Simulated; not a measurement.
# CuI: elastic constants

How stiff is the crystal, and how unevenly? Runs: reference run (LAPW); unstrained (LAPW); film at in-plane strain -0.02 (LAPW); film at in-plane strain -0.01 (LAPW); film at in-plane strain -0.005 (LAPW); film at in-plane strain +0.005 (LAPW); film at in-plane strain +0.01 (LAPW); film at in-plane strain +0.02 (LAPW). Companion runs by PAW are cited.

Method: DFT LDA, all-electron LAPW, scalar-relativistic unless said.

### Step 1. The structure to begin with

It takes space group P4/nmm (No. 129, tetragonal). Conventional cell: a = 3.957 Å, b = 3.957 Å, c = 6.175 Å, α = 90.00°, β = 90.00°, γ = 90.00°. Around Cu (site symmetry -4m2) lie 4 I at 2.59 Å and 4 Cu at 2.80 Å. Around I (site symmetry 4mm) lie 4 Cu at 2.59 Å.

Coordinates:

```
CELL_PARAMETERS angstrom
3.95734 0.00000 0.00000
0.00000 3.95734 0.00000
0.00000 0.00000 6.17454
ATOMIC_POSITIONS crystal
Cu 0.00000 0.00000 0.00000
Cu 0.50000 0.50000 0.00000
I 0.00000 0.50000 0.27127
I 0.50000 0.00000 0.72873
```

Cartesian axes are those of the input's lattice vectors. The structure goes back to a database entry.

### Step 2. Reference run, fine mesh, LAPW

input.yaml reads:

```yaml
crystal:
  lattice:
    - [3.95734372805, 0.0, 0.0]
    - [0.0, 3.95734372805, 0.0]
    - [0.0, 0.0, 6.17453964281]
  atoms:
    - { symbol: Cu, position: [0.0, 0.0, 0.0] }
    - { symbol: Cu, position: [0.5, 0.5, 0.0] }
    - { symbol: I, position: [0.0, 0.5, 0.271269713229] }
    - { symbol: I, position: [0.5, 0.0, 0.728730286771] }
kpoints:
  mp_grid: { grid: [6, 6, 4] }
scf:
  occupations: { method: fixed }
hamiltonian:
  xc: lda
  pseudopotentials: { kind: all_electron, lapw: { basis_error: 0.001 } }
output:
  forces: true
  stress: true
  eigenvalues: true
  eigenstates:
    nscf_kmesh: { grid: [10, 10, 6] }
    de_dk: true
    e_range: [-9, 11.48029096107]
checkpoint:
  write: ck
  write_wavefunctions: false
```

Launch:

```console
$ dft run input.yaml --threads 1 --pin off --max-ram 3072MiB --backend cpu --events-out ev --progress --plain --runs-dir out
```

Log, cut to the lines that bear on the results:

```text
LAPW: plane waves up to 8.755 Å⁻¹, error target 1.0e-3 eV per atom; small_component_spin mean_spin; Cu in spheres of 1.283 Å, 19 of its electrons in bands, Dirac shells []; I in spheres of 1.309 Å, 25 of its electrons in bands, Dirac shells [] (how accurate: [...]
Pseudopotentials: kind: all_electron
Pseudopotential: Cu, LAPW, valence charge 19, lapw/all_electron/scalar/gaussian/Cu, Koelling and Harmon's equation, gaussian nucleus
Pseudopotential: I, LAPW, valence charge 25, lapw/all_electron/scalar/gaussian/I, Koelling and Harmon's equation, gaussian nucleus
Functional definition: SPW92
[...]
davidson cushion auto → on  (no smearing: the cushion is to keep the highest requested band from converging to the state above it; pin scf.eigensolver.cushion to override)
Crystal: 4 atoms, lattice volume = 96.697 Å³
Basis set: ecut = 292.05575883372865 eV, 1113 PW (Γ), exchange–correlation at level 2
Bands: 53, of which v1, the nominal top of the filled ones, is band 44 counted from 1 (43 counted from 0)
Symmetry: 16 space group operations
Space group: P4/nmm (ITA 129), of the structure as read, at distance tolerance 4.6e-5 Å
k-points: 30 of 144
[...]
SCF iter   1: F=—  HF=-476901.086179 eV  |F-HF|=—  |Δ(HF+E_count)|=         —  Δρ=1.98e-2  dr2=3.51e-1  ethr=3.97e-4  ⟨swp⟩=2.8  Hψ=10683  notcnv=0
[...]
the basis was enlarged: its passes take 150.0 KiB over the memory plan, 1 of 1 planned eigensolver slots
[...]
SCF iter  14: F=-476900.279167 eV  HF=-476900.279167 eV  |F-HF|=2.91e-10  |Δ(HF+E_count)|=  2.91e-10  Δρ=3.02e-8  dr2=1.65e-12  ethr=5.87e-12 (applied; sched 1.00e-12)  ⟨swp⟩=2.0  Hψ=4830  notcnv=0
[...]
NSCF: frozen V_eff on 84 k-points
SCF converged after 14 iterations
Free energy (F): -476900.279167 eV
[...]
E sigma→0 (E₀):  -476900.279167 eV
Fermi energy:    11.111651 eV
[...]
--- Forces (eV/Å), atoms counted from 1 ---
  atom   1  Cu     0.00000000     0.00000000    -0.00000000
  atom   2  Cu     0.00000000     0.00000000     0.00000000
  atom   3  I      0.00000000     0.00000000    -0.00017606
  atom   4  I      0.00000000     0.00000000     0.00017606
[...]
--- Stress (GPa, compression-positive) ---
        0.041807       0.000000       0.000000
        0.000000       0.041807       0.000000
        0.000000       0.000000       0.028805
  P = ⅓ Tr σ = 0.0375 GPa (0.375 kbar)
--- Band table (eV; the first three rows and the last of 30) ---
[...]
--- Fermi surface from the table of eigenstates not read: on its mesh, or on one of the eight of every second point, the electrons fill whole bands (an insulator's do; a metal wants a denser output.eigenstates.nscf_kmesh) ---
```


### Step 3. Reference run, band extrema, LAPW

input.yaml reads:

```yaml
crystal:
  lattice:
    - [3.95734372805, 0.0, 0.0]
    - [0.0, 3.95734372805, 0.0]
    - [0.0, 0.0, 6.17453964281]
  atoms:
    - { symbol: Cu, position: [0.0, 0.0, 0.0] }
    - { symbol: Cu, position: [0.5, 0.5, 0.0] }
    - { symbol: I, position: [0.0, 0.5, 0.271269713229] }
    - { symbol: I, position: [0.5, 0.0, 0.728730286771] }
kpoints:
  mp_grid: { grid: [6, 6, 4] }
scf:
  occupations: { method: fixed }
hamiltonian:
  xc: lda
  pseudopotentials: { kind: all_electron, lapw: { basis_error: 0.001 } }
output:
  eigenstates:
    kpoints:
      - [0.0, 0.0, 0.0]
      - [0.003149154, 0.0, 0.0]
      - [0.006298308, 0.0, 0.0]
      - [0.012596616, 0.0, 0.0]
      - [0.0, 0.003149154, 0.0]
      - [0.0, 0.006298308, 0.0]
      - [0.0, 0.012596616, 0.0]
      - [0.0, 0.0, 0.004913543]
      - [0.0, 0.0, 0.009827085]
      - [0.0, 0.0, 0.01965417]
      - [0.002226788, 0.002226788, 0.0]
      - [0.004453576, 0.004453576, 0.0]
      - [0.008907153, 0.008907153, 0.0]
      - [0.002226788, 0.0, 0.003474399]
      - [0.004453576, 0.0, 0.006948798]
      - [0.008907153, 0.0, 0.013897597]
      - [0.001818165, 0.001818165, 0.002836835]
      - [0.00363633, 0.00363633, 0.00567367]
      - [0.00727266, 0.00727266, 0.01134734]
      - [0.001285637, 0.001285637, -0.004011891]
      - [0.002571274, 0.002571274, -0.008023781]
      - [0.005142547, 0.005142547, -0.016047563]
      - [0.0, -0.5, -0.5]
      - [0.003149154, -0.5, -0.5]
      - [0.006298308, -0.5, -0.5]
      - [0.012596616, -0.5, -0.5]
      - [0.0, -0.496850846, -0.5]
      - [0.0, -0.493701692, -0.5]
      - [0.0, -0.487403384, -0.5]
      - [0.0, -0.5, -0.495086457]
      - [0.0, -0.5, -0.490172915]
      - [0.0, -0.5, -0.48034583]
      - [0.002226788, -0.497773212, -0.5]
      - [0.004453576, -0.495546424, -0.5]
      - [0.008907153, -0.491092847, -0.5]
      - [0.002226788, -0.5, -0.496525601]
      - [0.004453576, -0.5, -0.493051202]
      - [0.008907153, -0.5, -0.486102403]
      - [0.0, -0.497773212, -0.496525601]
      - [0.0, -0.495546424, -0.493051202]
      - [0.0, -0.491092847, -0.486102403]
      - [0.001818165, -0.498181835, -0.497163165]
      - [0.00363633, -0.49636367, -0.49432633]
      - [0.00727266, -0.49272734, -0.48865266]
      - [-0.5, -0.5, 0.0]
      - [-0.496850846, -0.5, 0.0]
      - [-0.493701692, -0.5, 0.0]
      - [-0.487403384, -0.5, 0.0]
      - [-0.5, -0.496850846, 0.0]
      - [-0.5, -0.493701692, 0.0]
      - [-0.5, -0.487403384, 0.0]
      - [-0.5, -0.5, 0.004913543]
      - [-0.5, -0.5, 0.009827085]
      - [-0.5, -0.5, 0.01965417]
      - [-0.497773212, -0.497773212, 0.0]
      - [-0.495546424, -0.495546424, 0.0]
      - [-0.491092847, -0.491092847, 0.0]
      - [-0.497773212, -0.5, 0.003474399]
      - [-0.495546424, -0.5, 0.006948798]
      - [-0.491092847, -0.5, 0.013897597]
      - [-0.498181835, -0.498181835, 0.002836835]
      - [-0.49636367, -0.49636367, 0.00567367]
      - [-0.49272734, -0.49272734, 0.01134734]
      - [-0.498714363, -0.498714363, -0.004011891]
      - [-0.497428726, -0.497428726, -0.008023781]
      - [-0.494857453, -0.494857453, -0.016047563]
      - [0.0, 0.0, 0.0]
      - [0.003149154, 0.0, 0.0]
      - [0.006298308, 0.0, 0.0]
      - [0.012596616, 0.0, 0.0]
      - [0.0, 0.003149154, 0.0]
      - [0.0, 0.006298308, 0.0]
      - [0.0, 0.012596616, 0.0]
      - [0.0, 0.0, 0.004913543]
      - [0.0, 0.0, 0.009827085]
      - [0.0, 0.0, 0.01965417]
      - [0.002226788, 0.002226788, 0.0]
      - [0.004453576, 0.004453576, 0.0]
      - [0.008907153, 0.008907153, 0.0]
      - [0.002226788, 0.0, 0.003474399]
      - [0.004453576, 0.0, 0.006948798]
      - [0.008907153, 0.0, 0.013897597]
      - [0.001818165, 0.001818165, 0.002836835]
      - [0.00363633, 0.00363633, 0.00567367]
      - [0.00727266, 0.00727266, 0.01134734]
      - [0.001285637, 0.001285637, -0.004011891]
      - [0.002571274, 0.002571274, -0.008023781]
      - [0.005142547, 0.005142547, -0.016047563]
    de_dk: true
    e_range: [-3, 4.482246939238]
checkpoint:
  read: ck
  post_process_only: true
```

Launch:

```console
$ dft run input.yaml --threads 1 --pin off --max-ram 3072MiB --backend cpu --events-out ev --progress --plain --runs-dir out
```

Log, cut to the lines that bear on the results:

```text
LAPW: plane waves up to 8.755 Å⁻¹, error target 1.0e-3 eV per atom; small_component_spin mean_spin; Cu in spheres of 1.283 Å, 19 of its electrons in bands, Dirac shells []; I in spheres of 1.309 Å, 25 of its electrons in bands, Dirac shells [] (how accurate: [...]
[... 4 set-up lines as earlier in the session ...]
[...]
Crystal: 4 atoms, lattice volume = 96.697 Å³
Basis set: ecut = 292.05575883372865 eV, 1113 PW (Γ), exchange–correlation at level 2
Bands: 53, of which v1, the nominal top of the filled ones, is band 44 counted from 1 (43 counted from 0)
[... 2 set-up lines as earlier in the session ...]
k-points: 30 of 144
[...]
Stability of the state it starts from, as read at its close in the unpolarized treatment: not read negative (Ritz values of 1 − χ₀K, real part plus size of imaginary part, from 0.99 to 1.0, by its mixing steps under the symmetry group of the SCF that read it)
[...]
NSCF: frozen V_eff on 30 k-points
the basis was enlarged: its passes take 150.0 KiB over the memory plan, 1 of 1 planned eigensolver slots
SCF 1: post-processed at a frozen density
NSCF: frozen V_eff on 88 k-points
post-processed at a frozen density (a non-self-consistent diagonalisation pass)
Frozen density: held to its close (this run's Kohn–Sham map moves it by 0.979 times the closing residual that it is held to, a close tighter than 2.5e-8 e/Å³ being held as that figure; up to 4 times is held)
Free energy (F): -476900.279167 eV
[...]
E sigma→0 (E₀):  -476900.279167 eV
Fermi energy:    11.111651 eV
[...]
--- Band table (eV; the first three rows and the last of 30) ---
[...]
```

Run time: 44 s. Hardware: 1 thread of Intel Xeon 6975P-C (Granite Rapids), shared host; peak memory 0.64 GiB.

### Step 4. Unstrained, LAPW

input.yaml reads:

```yaml
crystal:
  lattice:
    - [3.95734372805, 0.0, 0.0]
    - [0.0, 3.95734372805, 0.0]
    - [0.0, 0.0, 6.17453964281]
  atoms:
    - { symbol: Cu, position: [0.0, 0.0, 0.0] }
    - { symbol: Cu, position: [0.5, 0.5, 0.0] }
    - { symbol: I, position: [0.0, 0.5, 0.271269713229] }
    - { symbol: I, position: [0.5, 0.0, 0.728730286771] }
kpoints:
  mp_grid: { grid: [6, 6, 4] }
scf:
  occupations: { method: fixed }
  convergence: { dr2_threshold: 1.0e-10 }
hamiltonian:
  xc: lda
  pseudopotentials: { kind: all_electron, lapw: { basis_error: 0.0005 } }
output:
  forces: true
  stress: true
  eigenstates:
    kpoints:
      - [0.0, 0.0, 0.0]
      - [0.0, 0.5, 0.5]
      - [0.5, 0.0, 0.5]
      - [0.5, 0.5, 0.0]
      - [0.0, 0.0, -0.5]
      - [-0.5, -0.5, -0.5]
      - [0.0, -0.5, 0.0]
      - [-0.5, 0.0, 0.0]
  eigenvalues: true
```

Launch:

```console
$ dft run input.yaml --threads 1 --pin off --max-ram 3072MiB --backend cpu --events-out ev --progress --plain --runs-dir out
```

Log, cut to the lines that bear on the results:

```text
LAPW: plane waves up to 9.092 Å⁻¹, error target 5.0e-4 eV per atom; small_component_spin mean_spin; Cu in spheres of 1.282 Å, 19 of its electrons in bands, Dirac shells []; I in spheres of 1.310 Å, 25 of its electrons in bands, Dirac shells [] (how accurate: [...]
[... 4 set-up lines as earlier in the session ...]
[...]
davidson cushion auto → on  (no smearing: the cushion is to keep the highest requested band from converging to the state above it; pin scf.eigensolver.cushion to override)
Crystal: 4 atoms, lattice volume = 96.697 Å³
[...]
the basis was enlarged: its passes take 456.8 KiB over the memory plan, 1 of 1 planned eigensolver slots
[...]
SCF iter  14: F=-476900.279808 eV  HF=-476900.279808 eV  |F-HF|=7.57e-10  |Δ(HF+E_count)|=   1.46e-9  Δρ=2.62e-8  dr2=1.30e-12  ethr=5.87e-12 (applied; sched 1.00e-12)  ⟨swp⟩=2.0  Hψ=4830  notcnv=0
[...]
NSCF: frozen V_eff on 8 k-points
SCF converged after 14 iterations
Free energy (F): -476900.279808 eV
[...]
E sigma→0 (E₀):  -476900.279808 eV
Fermi energy:    11.111565 eV
[...]
--- Forces (eV/Å), atoms counted from 1 ---
  atom   1  Cu     0.00000000     0.00000000     0.00000000
  atom   2  Cu     0.00000000     0.00000000    -0.00000000
  atom   3  I      0.00000000     0.00000000    -0.00000767
  atom   4  I      0.00000000     0.00000000     0.00000767
[...]
--- Stress (GPa, compression-positive) ---
        0.040324       0.000000       0.000000
        0.000000       0.040324       0.000000
        0.000000       0.000000       0.027376
  P = ⅓ Tr σ = 0.0360 GPa (0.360 kbar)
--- Band table (eV; the first three rows and the last of 30) ---
[...]
```

Run time: 35 s. Hardware: 1 thread of Intel Xeon 6975P-C (Granite Rapids), shared host; peak memory 0.61 GiB.

### Step 5. Film at in-plane strain -0.02, LAPW

input.yaml: that of step 4 with these lines changed.

```diff
@@ -2,5 +2,5 @@
   lattice:
-    - [3.95734372805, 0.0, 0.0]
-    - [0.0, 3.95734372805, 0.0]
-    - [0.0, 0.0, 6.17453964281]
+    - [3.87819685349, 0.0, 0.0]
+    - [0.0, 3.87819685349, 0.0]
+    - [0.0, 0.0, 6.32472372462]
   atoms:
@@ -8,4 +8,4 @@
     - { symbol: Cu, position: [0.5, 0.5, 0.0] }
-    - { symbol: I, position: [0.0, 0.5, 0.271269713229] }
-    - { symbol: I, position: [0.5, 0.0, 0.728730286771] }
+    - { symbol: I, position: [0.0, 0.5, 0.271673505403] }
+    - { symbol: I, position: [0.5, 0.0, 0.728326494597] }
 kpoints:
```

Launch:

```console
$ dft run input.yaml --threads 1 --pin off --max-ram 3072MiB --backend cpu --events-out ev --progress --plain --runs-dir out
```

Log, cut to the lines that bear on the results:

```text
LAPW: plane waves up to 9.099 Å⁻¹, error target 5.0e-4 eV per atom; small_component_spin mean_spin; Cu in spheres of 1.282 Å, 19 of its electrons in bands, Dirac shells []; I in spheres of 1.309 Å, 25 of its electrons in bands, Dirac shells [] (how accurate: [...]
[... 4 set-up lines as earlier in the session ...]
[...]
davidson cushion auto → on  (no smearing: the cushion is to keep the highest requested band from converging to the state above it; pin scf.eigensolver.cushion to override)
Crystal: 4 atoms, lattice volume = 95.126 Å³
[...]
the basis was enlarged: its passes take 456.8 KiB over the memory plan, 1 of 1 planned eigensolver slots
[...]
SCF iter  14: F=-476900.264702 eV  HF=-476900.264702 eV  |F-HF|=5.82e-11  |Δ(HF+E_count)|=  1.75e-10  Δρ=4.26e-8  dr2=3.43e-12  ethr=5.93e-12 (applied; sched 1.00e-12)  ⟨swp⟩=2.0  Hψ=4832  notcnv=0
[...]
NSCF: frozen V_eff on 8 k-points
SCF converged after 14 iterations
Free energy (F): -476900.264702 eV
[...]
E sigma→0 (E₀):  -476900.264702 eV
Fermi energy:    11.393856 eV
[...]
--- Forces (eV/Å), atoms counted from 1 ---
  atom   1  Cu     0.00000000     0.00000000    -0.00000000
  atom   2  Cu     0.00000000     0.00000000    -0.00000000
  atom   3  I      0.00000000     0.00000000    -0.00006091
  atom   4  I      0.00000000     0.00000000     0.00006091
[...]
--- Stress (GPa, compression-positive) ---
        1.272360       0.000000       0.000000
        0.000000       1.272360       0.000000
        0.000000       0.000000       0.007825
  P = ⅓ Tr σ = 0.8508 GPa (8.508 kbar)
--- Band table (eV; the first three rows and the last of 30) ---
[...]
```

Wall time 37 s (1 thread of Intel Xeon 6975P-C (Granite Rapids), shared host); peak memory 0.61 GiB.

### Step 6. Film at in-plane strain -0.01, LAPW

input.yaml: that of step 5 with these lines changed.

```diff
@@ -2,5 +2,5 @@
   lattice:
-    - [3.87819685349, 0.0, 0.0]
-    - [0.0, 3.87819685349, 0.0]
-    - [0.0, 0.0, 6.32472372462]
+    - [3.91777029077, 0.0, 0.0]
+    - [0.0, 3.91777029077, 0.0]
+    - [0.0, 0.0, 6.24808840069]
   atoms:
@@ -8,4 +8,4 @@
     - { symbol: Cu, position: [0.5, 0.5, 0.0] }
-    - { symbol: I, position: [0.0, 0.5, 0.271673505403] }
-    - { symbol: I, position: [0.5, 0.0, 0.728326494597] }
+    - { symbol: I, position: [0.0, 0.5, 0.271549382437] }
+    - { symbol: I, position: [0.5, 0.0, 0.728450617563] }
 kpoints:
```

Launch:

```console
$ dft run input.yaml --threads 1 --pin off --max-ram 3072MiB --backend cpu --events-out ev --progress --plain --runs-dir out
```

Log, cut to the lines that bear on the results:

```text
LAPW: plane waves up to 9.096 Å⁻¹, error target 5.0e-4 eV per atom; small_component_spin mean_spin; Cu in spheres of 1.282 Å, 19 of its electrons in bands, Dirac shells []; I in spheres of 1.310 Å, 25 of its electrons in bands, Dirac shells [] (how accurate: [...]
[... 4 set-up lines as earlier in the session ...]
[...]
davidson cushion auto → on  (no smearing: the cushion is to keep the highest requested band from converging to the state above it; pin scf.eigensolver.cushion to override)
Crystal: 4 atoms, lattice volume = 95.901 Å³
[...]
the basis was enlarged: its passes take 456.8 KiB over the memory plan, 1 of 1 planned eigensolver slots
[...]
SCF iter  14: F=-476900.276010 eV  HF=-476900.276010 eV  |F-HF|=5.24e-10  |Δ(HF+E_count)|=  5.82e-11  Δρ=3.39e-8  dr2=2.08e-12  ethr=5.87e-12 (applied; sched 1.00e-12)  ⟨swp⟩=2.0  Hψ=4830  notcnv=0
[...]
NSCF: frozen V_eff on 8 k-points
SCF converged after 14 iterations
Free energy (F): -476900.276010 eV
[...]
E sigma→0 (E₀):  -476900.276010 eV
Fermi energy:    11.253534 eV
[...]
--- Forces (eV/Å), atoms counted from 1 ---
  atom   1  Cu     0.00000000     0.00000000     0.00000000
  atom   2  Cu     0.00000000     0.00000000     0.00000000
  atom   3  I      0.00000000     0.00000000    -0.00141003
  atom   4  I      0.00000000     0.00000000     0.00141003
[...]
--- Stress (GPa, compression-positive) ---
        0.627068       0.000000       0.000000
        0.000000       0.627068       0.000000
        0.000000       0.000000       0.020632
  P = ⅓ Tr σ = 0.4249 GPa (4.249 kbar)
--- Band table (eV; the first three rows and the last of 30) ---
[...]
```

Run time: 34 s. Hardware: 1 thread of Intel Xeon 6975P-C (Granite Rapids), shared host; peak memory 0.61 GiB.

### Step 7. Film at in-plane strain -0.005, LAPW

input.yaml: that of step 6 with these lines changed.

```diff
@@ -2,5 +2,5 @@
   lattice:
-    - [3.91777029077, 0.0, 0.0]
-    - [0.0, 3.91777029077, 0.0]
-    - [0.0, 0.0, 6.24808840069]
+    - [3.93755700941, 0.0, 0.0]
+    - [0.0, 3.93755700941, 0.0]
+    - [0.0, 0.0, 6.21397142209]
   atoms:
@@ -8,4 +8,4 @@
     - { symbol: Cu, position: [0.5, 0.5, 0.0] }
-    - { symbol: I, position: [0.0, 0.5, 0.271549382437] }
-    - { symbol: I, position: [0.5, 0.0, 0.728450617563] }
+    - { symbol: I, position: [0.0, 0.5, 0.27131365325] }
+    - { symbol: I, position: [0.5, 0.0, 0.72868634675] }
 kpoints:
```

Launch:

```console
$ dft run input.yaml --threads 1 --pin off --max-ram 3072MiB --backend cpu --events-out ev --progress --plain --runs-dir out
```

Log, cut to the lines that bear on the results:

```text
LAPW: plane waves up to 9.094 Å⁻¹, error target 5.0e-4 eV per atom; small_component_spin mean_spin; Cu in spheres of 1.282 Å, 19 of its electrons in bands, Dirac shells []; I in spheres of 1.310 Å, 25 of its electrons in bands, Dirac shells [] (how accurate: [...]
[... 4 set-up lines as earlier in the session ...]
[...]
davidson cushion auto → on  (no smearing: the cushion is to keep the highest requested band from converging to the state above it; pin scf.eigensolver.cushion to override)
Crystal: 4 atoms, lattice volume = 96.344 Å³
[...]
the basis was enlarged: its passes take 456.8 KiB over the memory plan, 1 of 1 planned eigensolver slots
[...]
SCF iter  14: F=-476900.278808 eV  HF=-476900.278808 eV  |F-HF|=4.07e-10  |Δ(HF+E_count)|=  4.66e-10  Δρ=2.91e-8  dr2=1.56e-12  ethr=5.87e-12 (applied; sched 1.00e-12)  ⟨swp⟩=2.0  Hψ=4830  notcnv=0
[...]
NSCF: frozen V_eff on 8 k-points
SCF converged after 14 iterations
Free energy (F): -476900.278808 eV
[...]
E sigma→0 (E₀):  -476900.278808 eV
Fermi energy:    11.173981 eV
[...]
--- Forces (eV/Å), atoms counted from 1 ---
  atom   1  Cu     0.00000000     0.00000000    -0.00000000
  atom   2  Cu     0.00000000     0.00000000    -0.00000000
  atom   3  I      0.00000000     0.00000000    -0.00085130
  atom   4  I      0.00000000     0.00000000     0.00085130
[...]
--- Stress (GPa, compression-positive) ---
        0.320092       0.000000       0.000000
        0.000000       0.320092       0.000000
        0.000000       0.000000       0.013211
  P = ⅓ Tr σ = 0.2178 GPa (2.178 kbar)
--- Band table (eV; the first three rows and the last of 30) ---
[...]
```

Run time: 34 s. Hardware: 1 thread of Intel Xeon 6975P-C (Granite Rapids), shared host; peak memory 0.61 GiB.

[end of part 1 of 2]
